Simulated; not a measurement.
# NiI2 (R-3m): how the settings move a calculation

Aim: see which settings change the result for NiI2 (R-3m), by how much, and at what cost.

Computed with an electronic-structure code (reference: DFT PBE, scalar-relativistic, plane waves, PAW, unless a step's input says otherwise).

3 further runs of the same task are left out: 2 that didn't finish, 1 set aside as unsound or not needed.

## 1. The system as given

The structure is trigonal, space group R-3m (No. 166). Conventional cell: a = 3.895 Å, b = 3.895 Å, c = 19.630 Å, α = 90.00°, β = 90.00°, γ = 120.00°. Ni (site symmetry -3m) is surrounded by 6 I at 2.78 Å. I (site symmetry 3m) is surrounded by 3 Ni at 2.78 Å.

Coordinates:

```cif
data_structure
_symmetry_space_group_name_H-M 'P 1'
_symmetry_Int_Tables_number 1
_cell_length_a 6.9190
_cell_length_b 6.9190
_cell_length_c 6.9190
_cell_angle_alpha 32.696
_cell_angle_beta 32.696
_cell_angle_gamma 32.696
_cell_volume 85.97
loop_
_atom_site_label
_atom_site_type_symbol
_atom_site_fract_x
_atom_site_fract_y
_atom_site_fract_z
_atom_site_occupancy
Ni1 Ni 0.00000 0.00000 0.00000 1
I1 I 0.25000 0.25000 0.25000 1
I2 I 0.75000 0.75000 0.75000 1
```

## 2. Baseline

Contents of input.yaml:

```yaml
crystal:
  lattice:
    - [1.9475001081, 1.1243897117, 6.5433295978]
    - [-1.9475001081, 1.1243897117, 6.5433295978]
    - [0.0, -2.2487794233, 6.5433295978]
  atoms:
    - { symbol: Ni, position: [0.0, 0.0, 0.0], spin: 1.42 }
    - { symbol: I, position: [0.25, 0.25, 0.25] }
    - { symbol: I, position: [0.75, 0.75, 0.75] }
basis:
  ecutwfc: 420
  ecutrho_ratio: 4
kpoints:
  mp_grid: { grid: [10, 10, 10] }
hamiltonian:
  xc: pbe
scf:
  occupations: { method: gaussian, width: 0.05 }
  lower_state_search: "off"
output:
  forces: true
  stress: true
  eigenvalues: true
  populations: true
magnetization:
  spin_polarized: true
relax:
  f_tol: 0.02
  max_steps: 40
  cell: { stress_tol: 0.2, fix: [volume] }
checkpoint:
  read: start.run
  write: ck
  compress: false
  write_wavefunctions: false
  write_every: 100000
```

Launch:

```console
$ dft run input.yaml --threads 4 --pin off --max-ram 9216MiB --backend cpu --events-out ev --progress --plain --runs-dir out
```

The main lines of its log:

```text
[...]
Basis set: ecut = 420 eV, 1725 PW (Γ), FFT grids on a1−a3, a2−a3, a3, exchange–correlation on 54×54×96 points (8 copies of the dense FFT grid, shifted against one another)
[...]
Magnetic group: BNS 166.97 (UNI 1327), of the structure as read, at distance tolerance 4.4e-5 Å
k-points: 116 of 1000
[...]
SCF iter   1: F=—  HF=-20865.761259 eV  |F-HF|=—  |Δ(HF+E_count)|=         —  Δρ=2.98e-6 (↑1.89e-6 ↓2.98e-6)  dr2=1.06e-8  dr2_m=4.09e-9  M=1.989 μB ∫|m|=2.055 μB  β_m=0.30  ethr=4.26e-7  ⟨swp⟩=3.0  Hψ=55197  notcnv=0
[...]
preconditioner: auto → Kerker (q_TF=auto, 2.509 Å⁻¹)  [metal: Δε(μ)=0.014 eV  Ē_g=9.681 eV  σ=0.050 eV  W_gap=0.15  n_scr=28 (ndim 8)  ℏωp=19.6 eV  f_vac=0.061  D(μ)=0.42/eV (n_scr^D=0)]
[...]
SCF iter   2: F=—  HF=-20865.761256 eV  |F-HF|=—  |Δ(HF+E_count)|=   2.71e-6  Δρ=1.89e-6 (↑6.12e-7 ↓1.89e-6)  dr2=5.67e-9  dr2_m=9.83e-10  M=1.989 μB ∫|m|=2.055 μB  β_m=0.50  ethr=2.03e-11  ⟨swp⟩=8.3  Hψ=36936  notcnv=0
[...]
relax step   1: F+E_penalty+E_count = -20865.76125601 eV  Δ(F+E_penalty+E_count) = +0.000e0 eV  max|allowed force component| = 8.089e-1 eV/Å  Δτ_max = 0.0000 Å  P = -0.210 GPa  Ω = 85.969 Å³  fix = [volume]  reactions: volume -0.210 GPa  (3 SCF iters, dr2 thre
Basis set: ecut = 420 eV, 1713 PW (Γ), FFT grids on a1−a3, a2−a3, a3, exchange–correlation on 54×54×96 points (8 copies of the dense FFT grid, shifted against one another)
[...]
relax step   2: F+E_penalty+E_count = -20865.81491629 eV  Δ(F+E_penalty+E_count) = -5.366e-2 eV  max|allowed force component| = 6.444e-1 eV/Å  Δτ_max = 0.1949 Å  P = +3.590 GPa  Ω = 85.969 Å³  fix = [volume]  reactions: volume +3.590 GPa  (10 SCF iters, dr2 th
Basis set: ecut = 420 eV, 1719 PW (Γ), FFT grids on a1−a3, a2−a3, a3, exchange–correlation on 54×54×96 points (8 copies of the dense FFT grid, shifted against one another)
[...]
relax step   3: F+E_penalty+E_count = -20865.86451982 eV  Δ(F+E_penalty+E_count) = -4.960e-2 eV  max|allowed force component| = 6.351e-2 eV/Å  Δτ_max = 0.0869 Å  P = +1.609 GPa  Ω = 85.969 Å³  energy of the carried Pulay correction = +5.256e-18 eV  fix = [volu
[...]
relax step   4: F+E_penalty+E_count = -20865.86507001 eV  Δ(F+E_penalty+E_count) = -5.502e-4 eV  max|allowed force component| = 5.038e-3 eV/Å  Δτ_max = 0.0082 Å  P = +1.780 GPa  Ω = 85.969 Å³  energy of the carried Pulay correction = +1.051e-17 eV  fix = [volu
[...]
SCF iter   6: F=—  HF=-20865.865064 eV  |F-HF|=—  |Δ(HF+E_count)|=   9.44e-9  Δρ=1.16e-6 (↑3.08e-7 ↓1.16e-6)  dr2=1.73e-9  dr2_m=1.83e-10  M=1.999 μB ∫|m|=2.071 μB  β_m=0.87  ethr=2.31e-11  ⟨swp⟩=2.0  Hψ=10125  notcnv=0
SCF iter   7: F=-20865.865064 eV  HF=-20865.865064 eV  |F-HF|=2.55e-11  |Δ(HF+E_count)|=   1.28e-9  Δρ=3.69e-7 (↑1.36e-7 ↓3.69e-7)  dr2=1.59e-10  dr2_m=1.33e-11  M=1.999 μB ∫|m|=2.071 μB  ethr=1.00e-12  ⟨swp⟩=5.2  Hψ=28729  notcnv=0
[...]
relax step   5: F+E_penalty+E_count = -20865.86506359 eV  Δ(F+E_penalty+E_count) = +6.419e-6 eV  max|allowed force component| = 5.079e-3 eV/Å  Δτ_max = 0.0000 Å  P = +1.780 GPa  Ω = 85.969 Å³  fix = [volume]  reactions: volume +1.780 GPa  stress off target by 
[...]
SCF converged after 7 iterations
Magnetization: 1.9992 μB (26.9996 up, 25.0004 down)
[...]
Free energy (F): -20865.865064 eV
[...]
E sigma→0 (E₀):  -20865.865030 eV
[...]
Fermi energy:    8.594841 eV
[...]
  P = ⅓ Tr σ = 1.7802 GPa (17.802 kbar)
[...]
--- Relaxed structure (4 steps of the walk, 4 accepted, 1 SCFs on fresh bases) ---
[...]
```

Run time: 3 min. Hardware: 4 threads of Intel Xeon at 2.50GHz (Skylake/Cascade Lake), shared host; peak memory 0.78 GiB.

## 3. Changing settings: ecutwfc 800 eV, lower_state_search left out

Contents of input.yaml:

```yaml
crystal:
  lattice:
    - [1.956176969076, 1.129399299695, 6.485410866891]
    - [-1.956176969076, 1.129399299695, 6.485410866891]
    - [-7.138349774587e-35, -2.258798599341, 6.4854108669]
  atoms:
    - { symbol: Ni, position: [8.837108845277e-20, 8.837108845277e-20, 8.837108845099e-20], spin: 2.0 }
    - { symbol: I, position: [0.255916333927, 0.255916333927, 0.255916333927] }
    - { symbol: I, position: [0.744083666073, 0.744083666073, 0.744083666073] }
basis:
  ecutwfc: "800 eV"
  ecutrho_ratio: 4
kpoints:
  mp_grid: { grid: [10, 10, 10] }
hamiltonian:
  xc: pbe
scf:
  occupations: { method: gaussian, width: 0.05 }
output:
  forces: true
  stress: true
magnetization:
  spin_polarized: true
```

Launch:

```console
$ dft run input.yaml --threads 4 --pin off --max-ram 9216MiB --backend cpu --events-out ev --progress --plain --runs-dir out
```

The log of the run (excerpt; [...] marks lines left out):

```text
Warning: RAYON_NUM_THREADS=4 ignored (pool sized by the plan → 4); use --threads N
[...]
Pseudopotentials: kind: paw
Pseudopotential: Ni, paw, valence charge 18, recommended cutoff 420 eV (normal), Ni.paw
Pseudopotential: I, paw, valence charge 17, recommended cutoff 420 eV (normal), I.paw
Functional definition: PBE
[...]
Crystal: 3 atoms, lattice volume = 85.969 Å³
Basis set: ecut = 800 eV, 4367 PW (Γ), FFT grids on a1−a3, a2−a3, a3, exchange–correlation on 80×80×128 points (8 copies of the dense FFT grid, shifted against one another)
Bands: 33, of which v1, the nominal top of the filled ones, is band 26 counted from 1 (25 counted from 0)
Symmetry: 12 space group operations
Space group: R-3m (ITA 166), of the structure as read, at distance tolerance 4.4e-5 Å
Magnetic group: BNS 166.97 (UNI 1327), of the structure as read, at distance tolerance 4.4e-5 Å
k-points: 116 of 1000
[...]
Starting moments: Σ|m| = 2 μB on 1 of 3 sites
[...]
SCF iter   1: F=—  HF=-20865.329572 eV  |F-HF|=—  |Δ(HF+E_count)|=         —  Δρ=1.57e-1 (↑2.36e-2 ↓1.57e-1)  dr2=2.15e1  dr2_m=5.79e0  M=0.369 μB ∫|m|=0.370 μB  β_m=0.30  ethr=3.10e-3  ⟨swp⟩=7.9  Hψ=35598  notcnv=0  defer=23
[...]
spin=Collinear: Kerker preconditioning applied to the charge; magnetization (m = ρ↑ − ρ↓) channel mixes plain (no charge-response kernel on spin).
[...]
SCF iter  16: F=-20865.870891 eV  HF=-20865.870891 eV  |F-HF|=2.16e-8  |Δ(HF+E_count)|=   1.01e-8  Δρ=4.59e-6 (↑8.66e-7 ↓4.59e-6)  dr2=2.45e-8  dr2_m=2.85e-9  M=1.999 μB ∫|m|=2.070 μB  ethr=6.13e-12  ⟨swp⟩=1.9  Hψ=23717  notcnv=0
[...]
SCF converged after 16 iterations
Magnetization: 1.9992 μB (26.9996 up, 25.0004 down)
Absolute magnetization: 2.0714 μB (∫|ρ↑−ρ↓|, with the PAW one-centre terms)
Spin contamination: 0.0042 ħ² per cell (⟨S²⟩ above its minimum at these occupations)
Per-site moments (μB) at R_I (Å): [(1.2564218336284751, 1.1199158137185519), (0.2299496078527425, 1.1199158137185523), (0.22994960785274215, 1.1199158137185519)]
Free energy (F): -20865.870891 eV
[...]
E sigma→0 (E₀):  -20865.870858 eV
Entropy (-TS):   -0.000066 eV (-0.022 meV/atom)
Fermi energy:    8.594121 eV
[...]
--- Forces (eV/Å), atoms counted from 1 ---
  atom   1  Ni     0.00000000    -0.00000000     0.00000000
  atom   2  I      0.00000000     0.00000000     0.00563345
  atom   3  I     -0.00000000    -0.00000000    -0.00563345
[...]
--- Stress (GPa, compression-positive) ---
        1.767006       0.000000       0.000000
        0.000000       1.767006       0.000000
        0.000000       0.000000       1.792702
  P = ⅓ Tr σ = 1.7756 GPa (17.756 kbar)
```

Wall time 70 s (4 threads of Intel Xeon at 2.50GHz (Skylake/Cascade Lake), shared host); peak memory 1.4 GiB.

Changing the cutoff and search for lower states moves the energy by -1.9 meV/atom.

## 4. Changing settings: xc_grid 4, mp_grid.grid [3, 3, 3], lower_state_search left out

Contents of input.yaml:

```yaml
crystal:
  lattice:
    - [1.956176969076, 1.129399299695, 6.485410866891]
    - [-1.956176969076, 1.129399299695, 6.485410866891]
    - [-7.138349774587e-35, -2.258798599341, 6.4854108669]
  atoms:
    - { symbol: Ni, position: [8.837108845277e-20, 8.837108845277e-20, 8.837108845099e-20], spin: 2.0 }
    - { symbol: I, position: [0.255916333927, 0.255916333927, 0.255916333927] }
    - { symbol: I, position: [0.744083666073, 0.744083666073, 0.744083666073] }
basis:
  ecutwfc: 420
  ecutrho_ratio: 4
  xc_grid: 4
kpoints:
  mp_grid: { grid: [3, 3, 3] }
hamiltonian:
  xc: pbe
scf:
  occupations: { method: gaussian, width: 0.05 }
output:
  forces: true
  stress: true
  write_density: true
  write_potential: true
  elf: true
  volumetric_format: npy
magnetization:
  spin_polarized: true
```

Launch:

```console
$ dft run input.yaml --threads 4 --pin off --max-ram 9216MiB --backend cpu --events-out ev --progress --plain --runs-dir out
```

The log of the run (excerpt; [...] marks lines left out):

```text
Warning: RAYON_NUM_THREADS=4 ignored (pool sized by the plan → 4); use --threads N
[...]
[... 4 set-up lines as earlier in the session ...]
[...]
Crystal: 3 atoms, lattice volume = 85.969 Å³
Basis set: ecut = 420 eV, 1725 PW (Γ), FFT grids on a1−a2, a2, −a2+a3, exchange–correlation on 108×192×108 points (64 copies of the dense FFT grid, shifted against one another)
Bands: 33, of which v1, the nominal top of the filled ones, is band 26 counted from 1 (25 counted from 0)
[... 2 set-up lines as earlier in the session ...]
Magnetic group: BNS 166.97 (UNI 1327), of the structure as read, at distance tolerance 4.4e-5 Å
k-points: 6 of 27
[...]
SCF converged after 2 iterations
Magnetization: 2.0000 μB (27.0000 up, 25.0000 down)
Absolute magnetization: 2.0843 μB (∫|ρ↑−ρ↓|, with the PAW one-centre terms)
Spin contamination: 0.0043 ħ² per cell (⟨S²⟩ above its minimum at these occupations)
Per-site moments (μB) at R_I (Å): [(1.239056073324825, 1.1199158137185519), (0.24312016172437187, 1.1199158137185523), (0.2431201617243717, 1.1199158137185519)]
Free energy (F): -20865.752057 eV
[...]
E sigma→0 (E₀):  -20865.752057 eV
Entropy (-TS):   -0.000000 eV (-0.000 meV/atom)
Fermi energy:    8.705433 eV
[...]
--- Forces (eV/Å), atoms counted from 1 ---
  atom   1  Ni     0.00000000     0.00000000     0.00000000
  atom   2  I      0.00000000     0.00000000     0.05174331
  atom   3  I      0.00000000    -0.00000000    -0.05174331
[...]
--- Stress (GPa, compression-positive) ---
        2.754581       0.000000      -0.000000
        0.000000       2.754581      -0.000000
       -0.000000      -0.000000       1.521386
  P = ⅓ Tr σ = 2.3435 GPa (23.435 kbar)
--- Band table (eV; the first three rows and the last of 12) ---
[...]
```

It took 21 s on 4 threads of Intel Xeon at 2.50GHz (Skylake/Cascade Lake), shared host; peak memory 0.51 GiB.

Changing the numerical grids, k-point mesh and search for lower states moves the energy by +37.7 meV/atom, and the pressure goes from 1.8 to 2.3 GPa, the gap on the mesh goes from 0.12 to 0.33 eV and the largest force goes from 0.01 to 0.05 eV/Å. A gap read on a mesh depends on which points the mesh holds, and a coarse mesh shifts the density too. Its first SCF ended 0.181 eV higher; the search for a lower state found the one reported.

## 5. Comparison

| run | ending | energy change | pressure (GPa) | gap (eV) | abs. moment (μB) | force (eV/Å) | cycles | time |
| --- | --- | --- | --- | --- | --- | --- | --- | --- |
| reference | converged | 0 | 1.8 | 0.12 | 2.07 | 0.01 | - | 3 min |
| 1: ecutwfc 800 eV, lower_state_search left out | converged | -1.9 meV/atom | 1.8 | 0.12 | 2.07 | 0.01 | 16 | 70 s |
| 2: xc_grid 4, mp_grid.grid [3, 3, 3], lower_state_search left out | converged | +37.7 meV/atom | 2.3 | 0.33 | 2.08 | 0.05 | 2 | 21 s |

Times don't compare one to one where runs were asked for different outputs or read a saved state (see the inputs); cycles may leave out searches for a lower state.

Of the converged runs whose energies compare with the reference's, «xc_grid 4, mp_grid.grid [3, 3, 3], lower_state_search left out» moves the energy most (+37.7 meV/atom) and «ecutwfc 800 eV, lower_state_search left out» least (-1.9 meV/atom). The gap of the reference lacks spin-orbit coupling, though the cell holds I.

These are semilocal Kohn-Sham gaps, which aren't the measured quantity. Such gaps usually fall short of the measured ones; spin-orbit coupling, left out here, narrows gaps with I, so the two errors partly cancel.
